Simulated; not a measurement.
# Bi2Se3: one atom moved over a plane

Aim: for Bi2Se3, map the energy of atom 1 (Bi) over a plane.

Computed with an electronic-structure code (DFT PBE, scalar-relativistic, plane waves, PAW, unless a step's input says otherwise).

3 further runs of the same task are left out: 1 that didn't finish, 2 set aside as unsound or not needed. Runs told in other sessions of the task aren't counted.

## 1. The system as given

Symmetry: R-3m, No. 166, trigonal system. The conventional cell has a = 4.187 Å, b = 4.187 Å, c = 31.302 Å, α = 90.00°, β = 90.00°, γ = 120.00°. Bi (site symmetry 3m) is surrounded by 6 Se at 2.88 to 3.11 Å. Se (site symmetry -3m) has 6 Bi at 3.11 Å in its first shell of neighbours. Se (site symmetry 3m) has 3 Bi at 2.88 Å in its first shell of neighbours.

Coordinates:

```cif
data_structure
_symmetry_space_group_name_H-M 'P 1'
_symmetry_Int_Tables_number 1
_cell_length_a 10.7104
_cell_length_b 10.7104
_cell_length_c 10.7104
_cell_angle_alpha 22.545
_cell_angle_beta 22.545
_cell_angle_gamma 22.545
_cell_volume 158.44
loop_
_atom_site_label
_atom_site_type_symbol
_atom_site_fract_x
_atom_site_fract_y
_atom_site_fract_z
_atom_site_occupancy
Bi1 Bi 0.39559 0.39559 0.39559 1
Bi2 Bi 0.60441 0.60441 0.60441 1
Se1 Se 0.00000 0.00000 0.00000 1
Se2 Se 0.22103 0.22103 0.22103 1
Se3 Se 0.77897 0.77897 0.77897 1
```

This cell was relaxed beforehand with the same method: volume 31.69 Å³/atom, gap on the mesh 0.69 eV.

## 2. The reference cell

Reference values: F = -41202.2922 eV; pressure 0.00 GPa; largest force 0.000 eV/Å; gap on the mesh 0.69 eV. It was computed beforehand with the settings of the runs below.

## 3. Next: one atom moved over a plane

Atom 1 (Bi) is moved by p along (1.000, 0.000, 0.000) and q along (0.000, 1.000, 0.000) (Å), all else fixed; its images in the other cells move with it. Points alike by symmetry are run once.

## 4. At p = -0.600, q = -0.600

input.yaml

```yaml
crystal:
  lattice:
    - [2.0936564891, 1.2087731376, 10.4340296434]
    - [-2.0936564891, 1.2087731376, 10.4340296434]
    - [0.0, -2.4175462751, 10.4340296434]
  atoms:
    - { symbol: Bi, position: [0.1695756813, 0.4561556447, 0.5610511915] }
    - { symbol: Bi, position: [0.6044058275, 0.6044058275, 0.6044058275] }
    - { symbol: Se, position: [0.0, 0.0, 0.0] }
    - { symbol: Se, position: [0.2210304535, 0.2210304535, 0.2210304535] }
    - { symbol: Se, position: [0.7789695465, 0.7789695465, 0.7789695465] }
basis:
  ecutwfc: 420
kpoints:
  mp_grid: { grid: [6, 6, 6] }
hamiltonian:
  xc: pbe
scf:
  occupations: { method: gaussian, width: 0.05 }
output:
  forces: true
  stress: true
  eigenvalues: true
```

The run is started by

```bash
> dft run input.yaml --threads 2 --pin off --max-ram 5120MiB --backend cpu --events-out ev --progress --plain --runs-dir out
```

Standard output (excerpt; [...] marks lines left out):

```text
Warning: RAYON_NUM_THREADS=2 ignored (pool sized by the plan → 2); use --threads N
[...]
Pseudopotentials: kind: paw
Pseudopotential: Bi, paw, valence charge 15, recommended cutoff 420 eV (normal), Bi.paw
Pseudopotential: Se, paw, valence charge 16, recommended cutoff 420 eV (normal), Se.paw
Functional definition: PBE
[...]
Crystal: 5 atoms, lattice volume = 158.436 Å³
Basis set: ecut = 420 eV, 3059 PW (Γ), FFT grids on a1−a3, a2−a3, a3, exchange–correlation on 60×60×144 points (8 copies of the dense FFT grid, shifted against one another)
Bands: 47, of which v1, the nominal top of the filled ones, is band 39 counted from 1 (38 counted from 0)
Symmetry: 1 space group operations
Space group: P1 (ITA 1), of the structure as read, at distance tolerance 5.4e-5 Å
k-points: 112 of 216 (time reversal used)
[...]
SCF iter   1: F=—  HF=-41200.689553 eV  |F-HF|=—  |Δ(HF+E_count)|=         —  Δρ=1.92e-3  dr2=1.92e-2  ethr=1.77e-3  ⟨swp⟩=8.1  Hψ=22207  notcnv=0  defer=23
[...]
SCF iter   8: F=-41200.687774 eV  HF=-41200.687774 eV  |F-HF|=1.22e-8  |Δ(HF+E_count)|=   2.26e-7  Δρ=2.96e-6  dr2=2.68e-8  ethr=1.28e-10  ⟨swp⟩=8.7  Hψ=21223  notcnv=0
[...]
SCF converged after 8 iterations
Free energy (F): -41200.687774 eV
[...]
E sigma→0 (E₀):  -41200.687774 eV
Fermi energy:    7.372694 eV
[...]
--- Forces (eV/Å), atoms counted from 1 ---
  atom   1  Bi     4.47900282     2.89093299    -3.50991886
  atom   2  Bi    -0.18120467    -0.12578152    -0.02530982
  atom   3  Se     0.00837099    -0.76333807    -0.67236118
  atom   4  Se     0.10726961     0.08041399    -0.01488130
  atom   5  Se    -4.41344447    -2.08223709     4.22241695
[...]
--- Stress (GPa, compression-positive) ---
        7.301296       2.539786      -6.864593
        2.539786       3.436274      -1.717988
       -6.864593      -1.717989       8.305027
  P = ⅓ Tr σ = 6.3475 GPa (63.475 kbar)
--- Band table (eV; the first three rows and the last of 112) ---
[...]
```

It took 18 s on 2 threads of Intel Xeon 6975P-C (Granite Rapids), shared host; peak memory 0.84 GiB.

## 5. Changed: ecutwfc 33.1 Ry, xc lda, accuracy high

input.yaml: that of step 4 with these lines changed.

```diff
@@ -12,3 +12,3 @@
 basis:
-  ecutwfc: 420
+  ecutwfc: "33.1 Ry"
 kpoints:
@@ -16,3 +16,3 @@
 hamiltonian:
-  xc: pbe
+  xc: lda
 scf:
@@ -21,3 +21,4 @@
   forces: true
+  eigenvalues: true
   stress: true
-  eigenvalues: true
+accuracy: high
```

The run is started by

```bash
> dft run input.yaml --threads 2 --pin off --max-ram 5120MiB --backend cpu --events-out ev --progress --plain --runs-dir out
```

Standard output:

```text
Warning: RAYON_NUM_THREADS=2 ignored (pool sized by the plan → 2); use --threads N
basis.fft_grid_basis auto: the FFT boxes are laid along the combinations [[1, 0, -1], [0, 1, -1], [0, 0, 1]] of the cell's own vectors, 4.187, 4.187 and 10.710 Å long. The dense box has 36×36×90 points. Along the cell's own vectors, as sized, it would have 90×90×90, 6.25 times as many. basis.fft_grid_basis: typed keeps the cell's own vectors: state it where this run's energies or levels are differenced outside the engine with another run's, or held beside a run that keeps those vectors.
Engine: dft, x86_64-unknown-linux-gnu
[... 3 set-up lines as earlier in the session ...]
Functional definition: SPW92
  exchange = slater_x
  correlation = pw_c
Crystal: 5 atoms, lattice volume = 158.436 Å³
Basis set: ecut = 450.3484423711014 eV, 3475 PW (Γ), FFT grids on a1−a3, a2−a3, a3
Bands: 47, of which v1, the nominal top of the filled ones, is band 39 counted from 1 (38 counted from 0)
[... 2 set-up lines as earlier in the session ...]
k-points: 112 of 216 (time reversal used)
Non-local potential: Bi, projectors of the file, l = 0: 2, l = 1: 2, l = 2: 2, l = 3: 2
Non-local potential: Se, projectors of the file, l = 0: 2, l = 1: 2, l = 2: 3, l = 3: 1
PAW form: soft (Blöchl's): semilocal exchange-correlation on the pseudo side does not see the compensation charge
PAW frozen core: Bi, regenerated for the run's functional, and the local potential with it (the file was generated under x = pbe(κ = 0.804, μ = 0.2195149727645171), c = pbe(β = 0.06672455060314922))
PAW frozen core: Se, regenerated for the run's functional, and the local potential with it (the file was generated under x = pbe(κ = 0.804, μ = 0.2195149727645171), c = pbe(β = 0.06672455060314922))
PAW one-centre angular grid: Bi, 590 points (default); XC on 64 Gauss nodes
PAW one-centre angular grid: Se, 590 points (default); XC on 64 Gauss nodes
Initial density: superposition of atomic densities (neutral atoms: chi_scale 0, normalization atom), corrected by the library's trained network
Initial wavefunctions: pseudopotential atomic-orbital guess
Functional: x = slater, c = lda
SCF iter   1: F=—  HF=-40321.635005 eV  |F-HF|=—  |Δ(HF+E_count)|=         —  Δρ=4.35e-3  dr2=3.06e-2  ethr=1.77e-3  ⟨swp⟩=8.0  Hψ=23057  notcnv=0  defer=18
preconditioner: auto → Resta (q_TF=auto, 2.424 Å⁻¹)  ε∞=3.8  [insulator: Δε(μ)=0.504 eV  Ē_g=9.401 eV  σ=0.050 eV  W_gap=1.00  n_scr=44 (ndim 8)  ℏωp=15.6 eV  f_vac=0.118  D(μ)=0.00/eV (n_scr^D=0)  ε∞_Penn≈3.8]
SCF iter   2: F=—  HF=-40321.628196 eV  |F-HF|=—  |Δ(HF+E_count)|=   6.81e-3  Δρ=2.31e-3  dr2=5.47e-3  ethr=3.93e-5  ⟨swp⟩=2.9  Hψ=10893  notcnv=0  defer=246
SCF iter   3: F=—  HF=-40321.627232 eV  |F-HF|=—  |Δ(HF+E_count)|=   9.65e-4  Δρ=6.68e-4  dr2=1.11e-3  ethr=7.01e-6  ⟨swp⟩=2.2  Hψ=8824  notcnv=0  defer=140
automatic band count: iteration 3 solves 46 bands in place of 47: the levels show a gap, and the empty bands left out lie too high to hold charge; the band table lists the bands solved (type scf.n_extra_bands for more)
SCF iter   4: F=—  HF=-40321.627100 eV  |F-HF|=—  |Δ(HF+E_count)|=   1.32e-4  Δρ=2.62e-4  dr2=2.77e-4  ethr=1.43e-6  ⟨swp⟩=2.0  Hψ=9309  notcnv=0  defer=140
SCF iter   5: F=—  HF=-40321.627084 eV  |F-HF|=—  |Δ(HF+E_count)|=   1.53e-5  Δρ=9.33e-5  dr2=4.83e-5  ethr=3.55e-7  ⟨swp⟩=2.0  Hψ=5578  notcnv=0  defer=140
SCF iter   6: F=—  HF=-40321.626866 eV  |F-HF|=—  |Δ(HF+E_count)|=   2.18e-4  Δρ=3.42e-5  dr2=4.34e-6  ethr=6.19e-8  ⟨swp⟩=1.9  Hψ=5333  notcnv=0  defer=140
SCF iter   7: F=—  HF=-40321.626868 eV  |F-HF|=—  |Δ(HF+E_count)|=   1.62e-6  Δρ=9.91e-6  dr2=3.87e-7  ethr=5.57e-9  ⟨swp⟩=2.0  Hψ=9268  notcnv=0  defer=140
iter 8 met the thresholds in force, and the SCF goes on for the forces or the stress (scf.convergence.dr2_threshold)
SCF iter   8: F=-40321.626868 eV  HF=-40321.626868 eV  |F-HF|=3.52e-8  |Δ(HF+E_count)|=   1.11e-7  Δρ=4.28e-6  dr2=7.42e-8  ethr=1.28e-10  ⟨swp⟩=9.1  Hψ=21451  notcnv=0
SCF iter   9: F=—  HF=-40321.626868 eV  |F-HF|=—  |Δ(HF+E_count)|=   9.23e-9  Δρ=1.33e-6  dr2=4.49e-9  ethr=9.51e-11  ⟨swp⟩=2.0  Hψ=9268  notcnv=0
SCF iter  10: F=—  HF=-40321.626868 eV  |F-HF|=—  |Δ(HF+E_count)|=   3.78e-9  Δρ=4.83e-7  dr2=6.88e-10  ethr=5.75e-12  ⟨swp⟩=2.0  Hψ=9378  notcnv=0
SCF iter  11: F=—  HF=-40321.626868 eV  |F-HF|=—  |Δ(HF+E_count)|=  4.44e-10  Δρ=1.69e-7  dr2=8.83e-11  ethr=1.00e-12  ⟨swp⟩=2.0  Hψ=9268  notcnv=0
SCF iter  12: F=-40321.626868 eV  HF=-40321.626868 eV  |F-HF|=7.28e-12  |Δ(HF+E_count)|=  2.18e-11  Δρ=6.38e-8  dr2=1.51e-11  ethr=1.00e-12  ⟨swp⟩=4.0  Hψ=17236  notcnv=0
SCF 1 converged in 12 iterations: F = -40321.626868 eV  dr2 = 1.51e-11
SCF converged after 12 iterations
Free energy (F): -40321.626868 eV
Harris-Foulkes:  -40321.626868 eV  (|F-HF|=7.28e-12)
Internal energy: -40321.626868 eV  (E = F + TS)
E sigma→0 (E₀):  -40321.626868 eV
Fermi energy:    6.993904 eV
--- Per-component energies (eV) ---
  E_band       = -1487.000488
  E_kinetic    = 964.384978
  E_local      = -11751.452317  (includes V_loc(G=0)·N_el)
  E_nonlocal   = -636.631128
  E_hartree    = 5229.805898
  E_xc         = -613.125937
  E_vxc        = -586.185134  (∫ρ·V_xc dr)
  E_paw        = -26185.678986  (= ΣΔE_a)
  E_vpaw       = 63.273625  (= ΣTr[D̂ρ^β])
  E_aug_tail   = -0.002452  (compensation charges beyond the density's cutoff)
  E_ewald      = -7335.569239
  E_core_change = 6.642317  (= ΣΔE_core)
  E_smearing   = -0.000000  (= −TS)
  E_closure    = 0.000000  (closes the sum)
  Σ components = -40321.626868   (vs F -40321.626868, Δ=0.00e0)
--- Forces (eV/Å), atoms counted from 1 ---
  atom   1  Bi     4.17267692     2.67656283    -3.31809711
  atom   2  Bi    -0.18716082    -0.13058801    -0.04632622
  atom   3  Se     0.01188391    -0.68624997    -0.62587806
  atom   4  Se     0.11269248     0.08384388     0.28710773
  atom   5  Se    -4.11009246    -1.94356871     3.70319313
  max |Σ_I F_I| component: 5.19e-7 eV/Å
--- Stress (GPa, compression-positive) ---
        3.424907       2.498136      -6.399903
        2.498136      -0.158544      -1.650342
       -6.399903      -1.650342       4.307144
  P = ⅓ Tr σ = 2.5245 GPa (25.245 kbar)
--- Band table (eV; the first three rows and the last of 112) ---
  k-point 0: bands = ["-40.3528", "-40.3525", "-40.3519", "-40.3471", "-40.3391", "-40.3341", "-40.3301", "-40.2932", "-40.2671", "-40.2563", "-40.2356", "-40.1942", "-40.1622", "-40.0856", "-40.0836", "-15.9364", "-15.8766", "-15.8752", "-15.8624", "-15.8546", "-15.8532", "-15.7506", "-15.7407", "-15.6982", "-15.6911", "-7.4893", "-6.7193", "-5.5964", "-2.4667", "-1.3508", "4.1788", "4.9548", "5.2354", "5.4256", "5.6015", "5.6903", "6.0886", "6.3417", "6.5535", "7.2804", "8.5091", "8.8787", "9.1826", "9.9086", "11.5166", "12.8879"]
  k-point 1: bands = ["-40.3528", "-40.3525", "-40.3518", "-40.3471", "-40.3391", "-40.3341", "-40.3301", "-40.2932", "-40.2671", "-40.2563", "-40.2356", "-40.1942", "-40.1621", "-40.0856", "-40.0836", "-15.9371", "-15.8795", "-15.8705", "-15.8591", "-15.8567", "-15.8537", "-15.7545", "-15.7374", "-15.6986", "-15.6868", "-7.3144", "-6.5208", "-5.4918", "-2.5523", "-1.5984", "3.5311", "4.1363", "4.5828", "4.9664", "5.1772", "5.7049", "5.9719", "6.1352", "6.6275", "7.8963", "8.7836", "9.0040", "9.5425", "10.4978", "11.5632", "12.7666"]
  k-point 2: bands = ["-40.3528", "-40.3525", "-40.3518", "-40.3470", "-40.3391", "-40.3341", "-40.3300", "-40.2932", "-40.2671", "-40.2563", "-40.2356", "-40.1942", "-40.1621", "-40.0856", "-40.0835", "-15.9388", "-15.8876", "-15.8638", "-15.8627", "-15.8503", "-15.8499", "-15.7621", "-15.7307", "-15.7012", "-15.6762", "-6.9096", "-5.9843", "-5.2929", "-3.0144", "-2.0484", "2.4076", "3.4309", "3.8833", "4.3546", "4.5641", "5.2096", "5.6791", "5.9840", "6.3285", "8.0253", "8.8198", "9.7433", "9.9607", "10.8459", "11.7542", "12.4580"]
  k-point 111: bands = ["-40.3528", "-40.3525", "-40.3519", "-40.3471", "-40.3391", "-40.3341", "-40.3301", "-40.2932", "-40.2671", "-40.2563", "-40.2356", "-40.1942", "-40.1622", "-40.0856", "-40.0836", "-15.9364", "-15.8766", "-15.8752", "-15.8624", "-15.8546", "-15.8532", "-15.7506", "-15.7407", "-15.6982", "-15.6911", "-7.4740", "-6.7669", "-5.5372", "-2.5897", "-1.2295", "4.0467", "4.9546", "5.3618", "5.4428", "5.5732", "5.6860", "6.1336", "6.4056", "6.4561", "7.2570", "8.5059", "8.9050", "9.1865", "9.9378", "11.4188", "13.0731"]
```

Run time: 23 s. Hardware: 2 threads of Intel Xeon 6975P-C (Granite Rapids), shared host; peak memory 0.88 GiB.

| run | ending | energy change | pressure (GPa) | gap (eV) | force (eV/Å) | cycles | time |
| --- | --- | --- | --- | --- | --- | --- | --- |
| step 4 | converged | - | 6.3 | 0.63 | 6.45 | 8 | 18 s |
| variant | converged | not comparable | 2.5 | 0.53 | 5.97 | 12 | 23 s |

Total energies don't compare across a change of functional; the pressure goes from 6.3 to 2.5 GPa, the gap on the mesh goes from 0.63 to 0.53 eV and the largest force goes from 6.45 to 5.97 eV/Å. The cutoff and accuracy level changed too.

## 6. At p = -0.600, q = 0.000

input.yaml: that of step 4 with these lines changed.

```diff
@@ -6,3 +6,3 @@
   atoms:
-    - { symbol: Bi, position: [0.1695756813, 0.4561556447, 0.5610511915] }
+    - { symbol: Bi, position: [0.2523041908, 0.5388841542, 0.3955941725] }
     - { symbol: Bi, position: [0.6044058275, 0.6044058275, 0.6044058275] }
```

The run is started by

```bash
> dft run input.yaml --threads 2 --pin off --max-ram 5120MiB --backend cpu --events-out ev --progress --plain --runs-dir out
```

Standard output (excerpt; [...] marks lines left out):

```text
[...]
SCF converged after 7 iterations
Free energy (F): -41201.726466 eV
[...]
E sigma→0 (E₀):  -41201.726466 eV
Fermi energy:    7.415935 eV
[...]
--- Forces (eV/Å), atoms counted from 1 ---
  atom   1  Bi     2.24753719     0.54845223    -0.73012023
  atom   2  Bi    -0.24293877    -0.01872695    -0.03224192
  atom   3  Se    -0.50242894     0.34565154    -0.48024356
  atom   4  Se     0.16874417     0.00563721     0.00229985
  atom   5  Se    -1.67093935    -0.88101365     1.24037713
[...]
--- Stress (GPa, compression-positive) ---
        3.208418       0.870783      -1.588683
        0.870784       1.599613      -2.040444
       -1.588683      -2.040444       3.062273
  P = ⅓ Tr σ = 2.6234 GPa (26.234 kbar)
--- Band table (eV; the first three rows and the last of 112) ---
[...]
```

It took 18 s on 2 threads of Intel Xeon 6975P-C (Granite Rapids), shared host; peak memory 0.84 GiB.

## 7. At p = -0.600, q = 0.600

input.yaml: that of step 6 with these lines changed.

```diff
@@ -6,3 +6,3 @@
   atoms:
-    - { symbol: Bi, position: [0.2523041908, 0.5388841542, 0.3955941725] }
+    - { symbol: Bi, position: [0.3350327003, 0.6216126637, 0.2301371535] }
     - { symbol: Bi, position: [0.6044058275, 0.6044058275, 0.6044058275] }
```

The run is started by

```bash
> dft run input.yaml --threads 2 --pin off --max-ram 5120MiB --backend cpu --events-out ev --progress --plain --runs-dir out
```

Standard output (excerpt; [...] marks lines left out):

```text
Warning: RAYON_NUM_THREADS=2 ignored (pool sized by the plan → 2); use --threads N
[...]
[... 4 set-up lines as earlier in the session ...]
[...]
Crystal: 5 atoms, lattice volume = 158.436 Å³
Basis set: ecut = 420 eV, 3059 PW (Γ), FFT grids on a1−a3, a2−a3, a3, exchange–correlation on 60×60×144 points (8 copies of the dense FFT grid, shifted against one another)
Bands: 47, of which v1, the nominal top of the filled ones, is band 39 counted from 1 (38 counted from 0)
[... 2 set-up lines as earlier in the session ...]
k-points: 112 of 216 (time reversal used)
[...]
SCF iter   1: F=—  HF=-41201.193774 eV  |F-HF|=—  |Δ(HF+E_count)|=         —  Δρ=1.86e-3  dr2=1.89e-2  ethr=1.77e-3  ⟨swp⟩=8.2  Hψ=21953  notcnv=0  defer=19
[...]
SCF iter   8: F=-41201.191214 eV  HF=-41201.191214 eV  |F-HF|=1.87e-8  |Δ(HF+E_count)|=   1.16e-7  Δρ=3.17e-6  dr2=4.24e-8  ethr=1.28e-10  ⟨swp⟩=4.2  Hψ=18721  notcnv=0
[...]
SCF converged after 8 iterations
Free energy (F): -41201.191214 eV
[...]
E sigma→0 (E₀):  -41201.191214 eV
Fermi energy:    7.484465 eV
[...]
--- Forces (eV/Å), atoms counted from 1 ---
  atom   1  Bi     1.69165110    -2.64133989     0.09958812
  atom   2  Bi    -0.09606385     0.13322858    -0.07869234
  atom   3  Se    -1.56246732     0.76148703    -1.65706446
  atom   4  Se     0.07198394    -0.08385226     0.02691983
  atom   5  Se    -0.10511515     1.83048935     1.60932282
[...]
--- Stress (GPa, compression-positive) ---
        3.369348      -0.274694       2.923986
       -0.274694       4.355708       1.305352
        2.923987       1.305352       5.978836
  P = ⅓ Tr σ = 4.5680 GPa (45.680 kbar)
--- Band table (eV; the first three rows and the last of 112) ---
[...]
```

Wall time 20 s (2 threads of Intel Xeon 6975P-C (Granite Rapids), shared host); peak memory 0.84 GiB.

## 8. Changing settings: n_extra_bands 16

input.yaml: that of step 7 with these lines changed.

```diff
@@ -19,5 +19,6 @@
   occupations: { method: gaussian, width: 0.05 }
+  n_extra_bands: 16
 output:
   forces: true
+  eigenvalues: true
   stress: true
-  eigenvalues: true
```

The run is started by

```bash
> dft run input.yaml --threads 2 --pin off --max-ram 5120MiB --backend cpu --events-out ev --progress --plain --runs-dir out
```

Standard output (excerpt; [...] marks lines left out):

```text
Warning: RAYON_NUM_THREADS=2 ignored (pool sized by the plan → 2); use --threads N
[...]
scf.n_extra_bands = 16 over 39 filled bands (N_el = 78.0): the run solves 55 bands
[...]
[... 4 set-up lines as earlier in the session ...]
[...]
Crystal: 5 atoms, lattice volume = 158.436 Å³
Basis set: ecut = 420 eV, 3059 PW (Γ), FFT grids on a1−a3, a2−a3, a3, exchange–correlation on 60×60×144 points (8 copies of the dense FFT grid, shifted against one another)
Bands: 55, of which v1, the nominal top of the filled ones, is band 39 counted from 1 (38 counted from 0)
[... 2 set-up lines as earlier in the session ...]
k-points: 112 of 216 (time reversal used)
[...]
SCF iter   1: F=—  HF=-41201.193688 eV  |F-HF|=—  |Δ(HF+E_count)|=         —  Δρ=1.87e-3  dr2=1.95e-2  ethr=1.77e-3  ⟨swp⟩=7.1  Hψ=27768  notcnv=0  defer=554
[...]
SCF iter   8: F=-41201.191214 eV  HF=-41201.191214 eV  |F-HF|=3.33e-8  |Δ(HF+E_count)|=   1.61e-7  Δρ=4.33e-6  dr2=7.79e-8  ethr=1.28e-10  ⟨swp⟩=13.2  Hψ=33381  notcnv=0
[...]
SCF converged after 8 iterations
Free energy (F): -41201.191214 eV
[...]
E sigma→0 (E₀):  -41201.191214 eV
Fermi energy:    7.484531 eV
[...]
--- Forces (eV/Å), atoms counted from 1 ---
  atom   1  Bi     1.69169621    -2.64138873     0.09969363
  atom   2  Bi    -0.09604922     0.13322213    -0.07853179
  atom   3  Se    -1.56251688     0.76150576    -1.65729916
  atom   4  Se     0.07196351    -0.08383505     0.02679307
  atom   5  Se    -0.10511213     1.83050963     1.60924379
[...]
--- Stress (GPa, compression-positive) ---
        3.369395      -0.274788       2.924140
       -0.274788       4.355511       1.305320
        2.924139       1.305321       5.978978
  P = ⅓ Tr σ = 4.5680 GPa (45.680 kbar)
--- Band table (eV; the first three rows and the last of 112) ---
[...]
```

It took 22 s on 2 threads of Intel Xeon 6975P-C (Granite Rapids), shared host; peak memory 0.94 GiB.

| run | ending | energy change | pressure (GPa) | gap (eV) | force (eV/Å) | cycles | time |
| --- | --- | --- | --- | --- | --- | --- | --- |
| step 7 | converged | 0 | 4.6 | 0.51 | 3.14 | 8 | 20 s |
| variant | converged | 0.0 meV/atom | 4.6 | 0.51 | 3.14 | 8 | 22 s |

Energy and cycle count are those of the reference, so the change (band count) left the result and the number of cycles as they were.

[end of part 1 of 2]
